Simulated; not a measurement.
**CH6NO3Ta: a few steps of dynamics**

Aim: follow CH6NO3Ta for 20 steps with a Nosé-Hoover thermostat (1000 K) and see how far bonds stretch and how energy moves between motion and potential.

Program: an electronic-structure code, Gaussian basis. Level of theory: revPBE/def2-SVP with D3(BJ) with three-body dispersion. These are calculated values, not measurements.

### 1 The geometry

An earlier PBE0-D4 in a triple-zeta def2 set relaxation fixed the geometry. Ta takes the def2 core potential; no spin-orbit term is included.

12 atoms, charge 0, spin multiplicity 1.

Atoms are counted from 1 here; the program's logs count them from 0.

Bond lengths: C1–N2 1.417 Å, C1–H7 1.096 Å, C1–H8 1.096 Å, C1–H9 1.096 Å, N2–Ta3 1.768 Å, Ta3–O4 1.918 Å, Ta3–O5 1.918 Å, Ta3–O6 1.918 Å, O4–H10 0.956 Å, O5–H11 0.956 Å, O6–H12 0.956 Å. Angles: N2–C1–H7 111.4°, N2–C1–H8 111.4°, N2–C1–H9 111.4°, H7–C1–H8 107.5°, H7–C1–H9 107.5°, H8–C1–H9 107.5°, C1–N2–Ta3 180.0°, N2–Ta3–O4 109.2°, N2–Ta3–O5 109.2°, N2–Ta3–O6 109.2°, O4–Ta3–O5 109.7°, O4–Ta3–O6 109.7°, O5–Ta3–O6 109.7°, Ta3–O4–H10 130.1°, Ta3–O5–H11 130.0°, Ta3–O6–H12 130.0°.

Coordinates:

```
C    -0.32478   -1.96367    0.58153
N    -0.09779   -0.62201    0.18518
Ta    0.18511    1.05194   -0.30929
O     1.92905    1.19174   -1.09469
O    -1.14567    1.56425   -1.59159
O     0.07450    2.19139    1.22926
H     0.54267   -2.59789    0.36343
H    -1.18712   -2.39500    0.05943
H    -0.52231   -2.03533    1.65769
H     2.59627    0.52160   -1.23474
H    -1.87351    1.06311   -1.95626
H    -0.09943    1.97468    2.14396
```

### 2 Dynamics

in.yaml

```yaml
crystal:
  periodic: [false, false, false]
  atoms:
    - {symbol: C, position_ang: [-0.324778, -1.963672, 0.581530]}
    - {symbol: N, position_ang: [-0.097787, -0.622010, 0.185181]}
    - {symbol: Ta, position_ang: [0.185112, 1.051942, -0.309293]}
    - {symbol: O, position_ang: [1.929053, 1.191736, -1.094693]}
    - {symbol: O, position_ang: [-1.145668, 1.564252, -1.591587]}
    - {symbol: O, position_ang: [0.074502, 2.191388, 1.229260]}
    - {symbol: H, position_ang: [0.542672, -2.597886, 0.363427]}
    - {symbol: H, position_ang: [-1.187122, -2.395000, 0.059428]}
    - {symbol: H, position_ang: [-0.522313, -2.035335, 1.657687]}
    - {symbol: H, position_ang: [2.596271, 0.521595, -1.234737]}
    - {symbol: H, position_ang: [-1.873511, 1.063109, -1.956260]}
    - {symbol: H, position_ang: [-0.099434, 1.974678, 2.143955]}
basis:
  gaussian: {orbitals: def2-SVP}
hamiltonian: {xc: {name: revPBE}, dispersion: d3bjatm}
md: {timestep: 2 fs, n_steps: 20, ensemble: nvt_nose_hoover, temperature: 1000, initial_velocities: maxwell_boltzmann, seed: 941}
```

The run is started by

```
$ dft run in.yaml --threads 4 --pin off --events-out ev --progress --plain --max-ram 11315MiB
```

What it wrote:

```text
Functional definition: revPBE
  name "revPBE"
  cite "Zhang & Yang, Phys. Rev. Lett. 80, 890 (1998) doi:10.1103/PhysRevLett.80.890"
  cite "Perdew, Burke & Ernzerhof, Phys. Rev. Lett. 77, 3865 (1996) doi:10.1103/PhysRevLett.77.3865"
  parameter kappa = 1.245
  parameter beta = 0.06672455060314922
  exchange = pbe_x(kappa = kappa, mu = beta*pi^2/3)
  correlation = pbe_c(beta = beta)
1411 factors; their error is unknown
mean field evaluation 1: about -10288.9981 eV, gradient 1.2e2 eV
mean field evaluation 2: about -10106.4203 eV, gradient 2.9e2 eV
mean field evaluation 4: about -10311.6580 eV, gradient 4.2e1 eV
mean field evaluation 8: about -10315.3156 eV, gradient 6.1e-1 eV
mean field evaluation 16: about -10315.2579 eV, gradient 1.5e-3 eV
mean field -10315.25791152 eV, -379.0787363156 hartree, gradient 1.8e-5 eV, S^2 0.000000; 0 other end points of the search recorded, 0 dependent functions left out
the calculation of the forces begins
reference -10315.25799134 eV, -379.0787392488 hartree; 28, 28 occupied and 104, 104 virtual orbitals, 1411 factors
md step     0: t =     0.00 fs  T =  1000.0 K  F+E_penalty+E_count = -10315.79863947 eV  E_kin = 1.292600 eV  conserved = -10314.50603948 eV  (33 SCF iters)
these checks for a lower state are left out or cut short: starts, cluster_reference, orbital_swaps, neighbouring_geometries, increment
1411 factors; their error is unknown
mean field -10314.54176315 eV, -379.0524183483 hartree, gradient 1.6e-5 eV, S^2 0.000000; 0 other end points of the search recorded, 0 dependent functions left out
the calculation of the forces begins
reference -10314.54184318 eV, -379.0524212892 hartree; 28, 28 occupied and 104, 104 virtual orbitals, 1411 factors
md step     1: t =     2.00 fs  T =   748.4 K  F+E_penalty+E_count = -10315.08344178 eV  E_kin = 0.967427 eV  conserved = -10314.11603927 eV  (40 SCF iters, 5 dispersion substeps)
these checks for a lower state are left out or cut short: starts, cluster_reference, orbital_swaps, neighbouring_geometries, increment
1411 factors; their error is unknown
mean field evaluation 32: about -10314.6092 eV, gradient 7.0e-1 eV
mean field -10314.55285784 eV, -379.0528260707 hartree, gradient 1.7e-5 eV, S^2 0.000000; 0 other end points of the search recorded, 0 dependent functions left out
the calculation of the forces begins
reference -10314.55293688 eV, -379.0528289752 hartree; 28, 28 occupied and 104, 104 virtual orbitals, 1411 factors
md step     2: t =     4.00 fs  T =   786.9 K  F+E_penalty+E_count = -10315.09052548 eV  E_kin = 1.017161 eV  conserved = -10314.07358567 eV  (40 SCF iters, 5 dispersion substeps)
these checks for a lower state are left out or cut short: starts, cluster_reference, orbital_swaps, neighbouring_geometries, increment
1411 factors; their error is unknown
mean field -10314.00779677 eV, -379.0327954456 hartree, gradient 1.2e-5 eV, S^2 0.000000; 0 other end points of the search recorded, 0 dependent functions left out
the calculation of the forces begins
reference -10314.00787574 eV, -379.0327983479 hartree; 28, 28 occupied and 104, 104 virtual orbitals, 1411 factors
md step     3: t =     6.00 fs  T =   431.3 K  F+E_penalty+E_count = -10314.54349231 eV  E_kin = 0.557497 eV  conserved = -10313.98651930 eV  (35 SCF iters, 5 dispersion substeps)
these checks for a lower state are left out or cut short: starts, cluster_reference, orbital_swaps, neighbouring_geometries, increment
1411 factors; their error is unknown
mean field -10314.52358185 eV, -379.0517501979 hartree, gradient 2.1e-5 eV, S^2 0.000000; 0 other end points of the search recorded, 0 dependent functions left out
the calculation of the forces begins
reference -10314.52366155 eV, -379.0517531269 hartree; 28, 28 occupied and 104, 104 virtual orbitals, 1411 factors
md step     4: t =     8.00 fs  T =   724.6 K  F+E_penalty+E_count = -10315.05651363 eV  E_kin = 0.936567 eV  conserved = -10314.12108351 eV  (42 SCF iters, 5 dispersion substeps)
these checks for a lower state are left out or cut short: starts, cluster_reference, orbital_swaps, neighbouring_geometries, increment
1411 factors; their error is unknown
mean field -10313.88152864 eV, -379.0281551774 hartree, gradient 1.8e-5 eV, S^2 0.000000; 0 other end points of the search recorded, 0 dependent functions left out
the calculation of the forces begins
reference -10313.88160935 eV, -379.0281581435 hartree; 28, 28 occupied and 104, 104 virtual orbitals, 1411 factors
md step     5: t =    10.00 fs  T =   751.3 K  F+E_penalty+E_count = -10314.41158454 eV  E_kin = 0.971177 eV  conserved = -10313.44254425 eV  (42 SCF iters, 5 dispersion substeps)
these checks for a lower state are left out or cut short: starts, cluster_reference, orbital_swaps, neighbouring_geometries, increment
1411 factors; their error is unknown
mean field evaluation 64: about -10314.0543 eV, gradient 1.8e-2 eV
mean field -10313.99493762 eV, -379.0323228808 hartree, gradient 1.8e-5 eV, S^2 0.000000; 0 other end points of the search recorded, 0 dependent functions left out
the calculation of the forces begins
reference -10313.99501703 eV, -379.0323257991 hartree; 28, 28 occupied and 104, 104 virtual orbitals, 1411 factors
md step     6: t =    12.00 fs  T =  1475.1 K  F+E_penalty+E_count = -10314.52156690 eV  E_kin = 1.906675 eV  conserved = -10312.61871324 eV  (40 SCF iters, 5 dispersion substeps)
these checks for a lower state are left out or cut short: starts, cluster_reference, orbital_swaps, neighbouring_geometries, increment
1411 factors; their error is unknown
mean field -10312.80132488 eV, -378.9884584214 hartree, gradient 1.9e-5 eV, S^2 0.000000; 0 other end points of the search recorded, 0 dependent functions left out
the calculation of the forces begins
reference -10312.80140324 eV, -378.9884613012 hartree; 28, 28 occupied and 104, 104 virtual orbitals, 1411 factors
md step     7: t =    14.00 fs  T =   556.7 K  F+E_penalty+E_count = -10313.34322077 eV  E_kin = 0.719542 eV  conserved = -10312.62876945 eV  (35 SCF iters, 5 dispersion substeps)
these checks for a lower state are left out or cut short: starts, cluster_reference, orbital_swaps, neighbouring_geometries, increment
1411 factors; their error is unknown
mean field -10312.68392698 eV, -378.9841441282 hartree, gradient 5.8e-6 eV, S^2 0.000000; 0 other end points of the search recorded, 0 dependent functions left out
the calculation of the forces begins
reference -10312.68400547 eV, -378.9841470128 hartree; 28, 28 occupied and 104, 104 virtual orbitals, 1411 factors
md step     8: t =    16.00 fs  T =   494.0 K  F+E_penalty+E_count = -10313.22139680 eV  E_kin = 0.638600 eV  conserved = -10312.58872357 eV  (34 SCF iters, 5 dispersion substeps)
these checks for a lower state are left out or cut short: starts, cluster_reference, orbital_swaps, neighbouring_geometries, increment
1411 factors; their error is unknown
mean field -10313.88060236 eV, -379.0281211375 hartree, gradient 2.1e-5 eV, S^2 0.000000; 0 other end points of the search recorded, 0 dependent functions left out
the calculation of the forces begins
reference -10313.88068160 eV, -379.0281240495 hartree; 28, 28 occupied and 104, 104 virtual orbitals, 1411 factors
md step     9: t =    18.00 fs  T =  1285.8 K  F+E_penalty+E_count = -10314.39390869 eV  E_kin = 1.661961 eV  conserved = -10312.73968176 eV  (40 SCF iters, 5 dispersion substeps)
these checks for a lower state are left out or cut short: starts, cluster_reference, orbital_swaps, neighbouring_geometries, increment
1411 factors; their error is unknown
mean field evaluation 96: about -10310.1485 eV, gradient 9.2e-5 eV
mean field -10310.14847972 eV, -378.8909681602 hartree, gradient 2.5e-5 eV, S^2 0.000000; 0 other end points of the search recorded, 0 dependent functions left out
the calculation of the forces begins
reference -10310.14855978 eV, -378.8909711023 hartree; 28, 28 occupied and 104, 104 virtual orbitals, 1411 factors
md step    10: t =    20.00 fs  T =  2105.8 K  F+E_penalty+E_count = -10310.66524995 eV  E_kin = 2.721921 eV  conserved = -10307.95391690 eV  (40 SCF iters, 5 dispersion substeps)
these checks for a lower state are left out or cut short: starts, cluster_reference, orbital_swaps, neighbouring_geometries, increment
1411 factors; their error is unknown
mean field -10310.44736650 eV, -378.9019520467 hartree, gradient 2.2e-5 eV, S^2 0.000000; 0 other end points of the search recorded, 0 dependent functions left out
the calculation of the forces begins
reference -10310.44744547 eV, -378.9019549489 hartree; 28, 28 occupied and 104, 104 virtual orbitals, 1411 factors
md step    11: t =    22.00 fs  T = 15295.2 K  F+E_penalty+E_count = -10310.98075068 eV  E_kin = 19.770616 eV  conserved = -10291.19873367 eV  (61 SCF iters, 7 dispersion substeps)
these checks for a lower state are left out or cut short: starts, cluster_reference, orbital_swaps, neighbouring_geometries, increment
1411 factors; their error is unknown
mean field -10308.96776035 eV, -378.8475775236 hartree, gradient 1.9e-5 eV, S^2 0.000000; 0 other end points of the search recorded, 0 dependent functions left out
the calculation of the forces begins
reference -10308.96784428 eV, -378.8475806081 hartree; 28, 28 occupied and 104, 104 virtual orbitals, 1411 factors
md step    12: t =    24.00 fs  T = 13698.6 K  F+E_penalty+E_count = -10309.47472586 eV  E_kin = 17.706835 eV  conserved = -10291.55725225 eV  (52 SCF iters, 17 dispersion substeps)
these checks for a lower state are left out or cut short: starts, cluster_reference, orbital_swaps, neighbouring_geometries, increment
1411 factors; their error is unknown
mean field evaluation 128: about -10308.9754 eV, gradient 1.2e-5 eV
mean field -10308.97542901 eV, -378.8478593415 hartree, gradient 1.2e-5 eV, S^2 0.000000; 0 other end points of the search recorded, 0 dependent functions left out
the calculation of the forces begins
reference -10308.97551673 eV, -378.8478625652 hartree; 28, 28 occupied and 104, 104 virtual orbitals, 1411 factors
md step    13: t =    26.00 fs  T = 13314.6 K  F+E_penalty+E_count = -10309.47163108 eV  E_kin = 17.210419 eV  conserved = -10291.68222784 eV  (54 SCF iters, 17 dispersion substeps)
these checks for a lower state are left out or cut short: starts, cluster_reference, orbital_swaps, neighbouring_geometries, increment
1411 factors; their error is unknown
mean field -10308.80999095 eV, -378.8417796049 hartree, gradient 1.6e-5 eV, S^2 0.000000; 0 other end points of the search recorded, 0 dependent functions left out
the calculation of the forces begins
reference -10308.81008320 eV, -378.8417829953 hartree; 28, 28 occupied and 104, 104 virtual orbitals, 1411 factors
md step    14: t =    28.00 fs  T = 12803.1 K  F+E_penalty+E_count = -10309.30671277 eV  E_kin = 16.549291 eV  conserved = -10291.65611068 eV  (52 SCF iters, 17 dispersion substeps)
these checks for a lower state are left out or cut short: starts, cluster_reference, orbital_swaps, neighbouring_geometries, increment
1411 factors; their error is unknown
mean field -10308.73919582 eV, -378.8391779320 hartree, gradient 1.2e-5 eV, S^2 0.000000; 0 other end points of the search recorded, 0 dependent functions left out
the calculation of the forces begins
reference -10308.73929291 eV, -378.8391815001 hartree; 28, 28 occupied and 104, 104 virtual orbitals, 1411 factors
1411 factors; their error is unknown
mean field evaluation 160: about -10299.5746 eV, gradient 2.1e1 eV
mean field -10308.73919582 eV, -378.8391779320 hartree, gradient 1.7e-5 eV, S^2 0.000000; 3 other end points of the search recorded, 0 dependent functions left out
the calculation of the forces begins
reference -10308.73929291 eV, -378.8391815001 hartree; 28, 28 occupied and 104, 104 virtual orbitals, 1411 factors
md step    15: t =    30.00 fs  T = 12256.4 K  F+E_penalty+E_count = -10309.23936886 eV  E_kin = 15.842643 eV  conserved = -10291.64520737 eV  (154 SCF iters, 17 dispersion substeps)
these checks for a lower state are left out or cut short: starts, cluster_reference, orbital_swaps, neighbouring_geometries, increment
1411 factors; their error is unknown
mean field evaluation 192: about -10308.9586 eV, gradient 1.5e0 eV
mean field -10308.93183227 eV, -378.8462571909 hartree, gradient 2.4e-5 eV, S^2 0.000000; 1 other end points of the search recorded, 0 dependent functions left out
the calculation of the forces begins
reference -10308.93193468 eV, -378.8462609546 hartree; 28, 28 occupied and 104, 104 virtual orbitals, 1411 factors
the trajectory goes on in another electronic state from step 16 on, where its energy jumps by -1.079 meV, which the conserved energy leaves out
md step    16: t =    32.00 fs  T = 11786.0 K  F+E_penalty+E_count = -10309.43381845 eV  E_kin = 15.234558 eV  conserved = -10291.69547935 eV  (137 SCF iters, 17 dispersion substeps)
these checks for a lower state are left out or cut short: starts, cluster_reference, orbital_swaps, neighbouring_geometries, increment
1411 factors; their error is unknown
mean field evaluation 224: about -10308.7866 eV, gradient 1.4e-5 eV
mean field -10308.78677918 eV, -378.8409265883 hartree, gradient 1.4e-5 eV, S^2 0.000000; 1 other end points of the search recorded, 0 dependent functions left out
the calculation of the forces begins
reference -10308.78688343 eV, -378.8409304192 hartree; 28, 28 occupied and 104, 104 virtual orbitals, 1411 factors
md step    17: t =    34.00 fs  T = 11064.2 K  F+E_penalty+E_count = -10309.28810873 eV  E_kin = 14.301592 eV  conserved = -10291.66966061 eV  (91 SCF iters, 17 dispersion substeps)
these checks for a lower state are left out or cut short: starts, cluster_reference, orbital_swaps, neighbouring_geometries, increment
1411 factors; their error is unknown
mean field -10308.70787882 eV, -378.8380270534 hartree, gradient 2.4e-5 eV, S^2 0.000000; 1 other end points of the search recorded, 0 dependent functions left out
the calculation of the forces begins
reference -10308.70798195 eV, -378.8380308434 hartree; 28, 28 occupied and 104, 104 virtual orbitals, 1411 factors
md step    18: t =    36.00 fs  T = 10336.2 K  F+E_penalty+E_count = -10309.20653011 eV  E_kin = 13.360529 eV  conserved = -10291.70285953 eV  (88 SCF iters, 17 dispersion substeps)
these checks for a lower state are left out or cut short: starts, cluster_reference, orbital_swaps, neighbouring_geometries, increment
1411 factors; their error is unknown
mean field -10308.56763581 eV, -378.8328732180 hartree, gradient 2.3e-5 eV, S^2 0.000000; 1 other end points of the search recorded, 0 dependent functions left out
the calculation of the forces begins
reference -10308.56773844 eV, -378.8328769895 hartree; 28, 28 occupied and 104, 104 virtual orbitals, 1411 factors
md step    19: t =    38.00 fs  T =  9614.3 K  F+E_penalty+E_count = -10309.06382522 eV  E_kin = 12.427479 eV  conserved = -10291.69322484 eV  (70 SCF iters, 17 dispersion substeps)
these checks for a lower state are left out or cut short: starts, cluster_reference, orbital_swaps, neighbouring_geometries, increment
1411 factors; their error is unknown
mean field evaluation 256: about -10308.3426 eV, gradient 5.6e-1 eV
mean field -10308.28755482 eV, -378.8225804313 hartree, gradient 2.6e-5 eV, S^2 0.000000; 0 other end points of the search recorded, 0 dependent functions left out
the calculation of the forces begins
reference -10308.28765764 eV, -378.8225842098 hartree; 28, 28 occupied and 104, 104 virtual orbitals, 1411 factors
1411 factors; their error is unknown
mean field evaluation 288: about -10284.8247 eV, gradient 6.1e1 eV
mean field -10308.28755482 eV, -378.8225804313 hartree, gradient 2.7e-5 eV, S^2 0.000000; 5 other end points of the search recorded, 0 dependent functions left out
the calculation of the forces begins
reference -10308.28765764 eV, -378.8225842098 hartree; 28, 28 occupied and 104, 104 virtual orbitals, 1411 factors
md step    20: t =    40.00 fs  T =  8839.9 K  F+E_penalty+E_count = -10308.78282152 eV  E_kin = 11.426479 eV  conserved = -10291.67427602 eV  (204 SCF iters, 17 dispersion substeps)
Total energy: -10308.78292434 eV, -378.8407849254 hartree
Atom 0 at    -0.239859    -2.111369     0.401061 Å, force    -1.219242    -1.667145     3.112991 eV/Å
Atom 1 at    -0.254041    -0.748856     0.322200 Å, force     0.379206    -0.285812     0.609584 eV/Å
Atom 2 at     0.202288     1.068207    -0.284013 Å, force    -0.791233    -4.781463    -3.701392 eV/Å
Atom 3 at     1.812200     1.106659    -1.207272 Å, force     1.158858    -0.004215    -0.622591 eV/Å
Atom 4 at    -1.069131     1.596622    -1.600837 Å, force     0.117673     0.666561    -0.317133 eV/Å
Atom 5 at     0.309575     2.481025     0.569059 Å, force     0.172831     5.195935     4.663733 eV/Å
Atom 6 at     0.665002    -2.786874     0.514628 Å, force     0.228484     0.914620    -0.474997 eV/Å
Atom 7 at    -1.018586    -2.662780    -0.153419 Å, force    -0.305957    -0.035955    -0.756851 eV/Å
Atom 8 at    -0.743918    -2.485805     1.525397 Å, force     0.778930     1.023671    -1.715055 eV/Å
Atom 9 at     2.606014     0.649107    -1.470828 Å, force     0.585245    -0.319435    -0.308378 eV/Å
Atom 10 at    -1.851270     1.096173    -1.790041 Å, force    -1.104912    -0.706232    -0.489525 eV/Å
Atom 11 at    -5.215800    -0.436377    10.528513 Å, force     0.000118    -0.000530    -0.000386 eV/Å
Dipole moment:     0.303874    -1.115861    -0.691366 e Å
```

It took 49 s on 4 threads of Intel Xeon Platinum 8259CL at 2.50GHz, shared host.

### 3 Frames and traces

Step by step, with energies from the first frame:

| time (fs) | T (K) | potential (meV) | conserved (meV) | O6–H12 (Å) |
| --- | --- | --- | --- | --- |
| 0.0 | 1000 | 0.0 | 0.00 | 0.956 |
| 2.0 | 748 | 715.2 | 390.00 | 0.867 |
| 4.0 | 787 | 708.1 | 432.45 | 1.091 |
| 6.0 | 431 | 1255.1 | 519.52 | 1.156 |
| 8.0 | 725 | 742.1 | 384.95 | 1.022 |
| 10.0 | 751 | 1387.1 | 1063.50 | 0.807 |
| 12.0 | 1475 | 1277.1 | 1887.33 | 1.215 |
| 14.0 | 557 | 2455.4 | 1877.27 | 1.408 |
| 16.0 | 494 | 2577.2 | 1917.32 | 1.377 |
| 18.0 | 1286 | 1404.7 | 1766.36 | 1.121 |
| 20.0 | 2106 | 5133.4 | 6552.12 | 0.689 |
| 22.0 | 15295 | 4817.9 | 23307.31 | 1.991 |
| 24.0 | 13699 | 6323.9 | 22948.79 | 3.178 |
| 26.0 | 13315 | 6327.0 | 22823.81 | 4.339 |
| 28.0 | 12803 | 6491.9 | 22849.93 | 5.482 |
| 30.0 | 12256 | 6559.3 | 22860.83 | 6.606 |
| 32.0 | 11786 | 6364.8 | 22810.56 | 7.704 |
| 34.0 | 11064 | 6510.5 | 22836.38 | 8.771 |
| 36.0 | 10336 | 6592.1 | 22803.18 | 9.803 |
| 38.0 | 9614 | 6734.8 | 22812.81 | 10.799 |
| 40.0 | 8840 | 7015.8 | 22831.76 | 11.757 |

Positions (Å) and forces (eV/Å) at 40.0 fs:

```xyz
12

C    -0.240   -2.111    0.401   -1.219   -1.667    3.113
N    -0.254   -0.749    0.322    0.379   -0.286    0.610
Ta    0.202    1.068   -0.284   -0.791   -4.781   -3.701
O     1.812    1.107   -1.207    1.159   -0.004   -0.623
O    -1.069    1.597   -1.601    0.118    0.667   -0.317
O     0.310    2.481    0.569    0.173    5.196    4.664
H     0.665   -2.787    0.515    0.228    0.915   -0.475
H    -1.019   -2.663   -0.153   -0.306   -0.036   -0.757
H    -0.744   -2.486    1.525    0.779    1.024   -1.715
H     2.606    0.649   -1.471    0.585   -0.319   -0.308
H    -1.851    1.096   -1.790   -1.105   -0.706   -0.490
H    -5.216   -0.436   10.529    0.000   -0.001    0.000
```

### 4 Outcome

```
                              quantity                               value
                                length                  20 steps of 2.0 fs
     temperature, first and last frame                        1000, 8840 K
              temperature, second half  mean 11010 K, from 2106 to 15295 K
                swing of the potential                            7016 meV
largest change of the conserved energy                        23307.31 meV
                       range of O6–H12                   0.689 to 11.757 Å
```

**Reading.** The temperature runs up to 15295 K and the conserved energy jumps: the integration has broken down, and the late frames are no physics. The conserved energy moves by 23307.31 meV, 332.2 % of the potential's swing: the step is long for the fastest motion. O6–H12 swings most, by 11.07 Å; the bond is broken. A run of 40 fs gives no averages.
